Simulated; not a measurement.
Relaxation of a periodic cell of 17 atoms, Mg₈CuO₈ (host MgO, host structure Fm-3m, interstitial Cu), cell charge +1, to a largest force component of 0.03 eV/Å in at most 60 steps.

Level of theory: DFT PBE-D3(BJ), scalar-relativistic, plane waves, PAW. Settings: PAW set soft_1, cutoff 420 eV, k mesh 2x2x2, gaussian smearing 0.02 eV, no spin polarisation.

```xyz
17
Lattice="0.0000 4.2133 4.2133 4.2133 0.0000 4.2133 4.2133 4.2133 0.0000" Properties=species:S:1:pos:R:3:forces:R:3
Mg 0.000 0.000 0.000 4.55 -4.71 4.45
O 2.107 2.107 2.107 -2.85 2.71 -2.94
Mg 2.107 2.107 0.000 0.44 -0.42 -0.48
O 4.213 4.213 2.107 0.03 -0.04 -0.01
Mg 2.107 0.000 2.107 -5.29 -5.93 -5.42
O 4.213 2.107 4.213 2.07 1.77 2.02
Mg 4.213 2.107 2.107 6.70 5.95 -6.34
O 6.320 4.213 4.213 -1.43 -1.66 1.55
Mg 0.000 2.107 2.107 -0.48 -0.40 0.44
O 2.107 4.213 4.213 -0.01 -0.05 0.03
Mg 2.107 4.213 2.107 0.40 0.48 0.42
O 4.213 6.320 4.213 0.05 0.01 0.04
Mg 2.107 2.107 4.213 -6.85 6.59 7.26
O 4.213 4.213 6.320 1.35 -1.41 -1.25
Mg 4.213 4.213 4.213 -0.43 0.45 -0.41
O 6.320 6.320 6.320 -0.04 0.03 -0.04
Cu 3.119 1.132 3.143 1.78 -3.37 0.68
```

Task: Where does it end, and by what steps?

Result: The run converged. The force dipped under the threshold on the way, but the program's further checks kept it going. Limits of this set-up: coarse k mesh, charged cell in a uniform background, uncorrected. After 5 steps the energy has fallen by 5.425 eV; Mg13 moved furthest, 0.25 Å.

```tsv
step	energy less start (eV)	largest force component (eV/Å)	accepted
0	0.0000	7.257	yes
1	-4.0425	3.185	yes
2	-5.2701	0.999	yes
3	-5.4186	0.171	yes
4	-5.4254	0.007	yes
5	-5.4254	0.007	yes
```

```xyz
17
Lattice="0.0000 4.2133 4.2133 4.2133 0.0000 4.2133 4.2133 4.2133 0.0000" Properties=species:S:1:pos:R:3
Mg 0.136 -0.134 0.138
O 2.044 2.171 2.045
Mg 2.098 2.118 0.006
O 4.206 4.222 2.110
Mg 1.965 -0.135 1.966
O 4.271 2.170 4.272
Mg 4.351 2.251 1.966
O 6.259 4.158 4.272
Mg 0.004 2.118 2.099
O 2.109 4.222 4.207
Mg 2.098 4.211 2.099
O 4.206 6.319 4.207
Mg 1.964 2.251 4.353
O 4.270 4.159 6.260
Mg 4.218 4.211 4.219
O 6.323 6.319 6.324
Cu 3.156 1.061 3.159
```

Whether the end is a true minimum wasn't checked by a vibrational analysis.

Time of the run: 29 s on 1 thread of Arm Neoverse V2, on a shared host, peak memory 0.44 GiB.
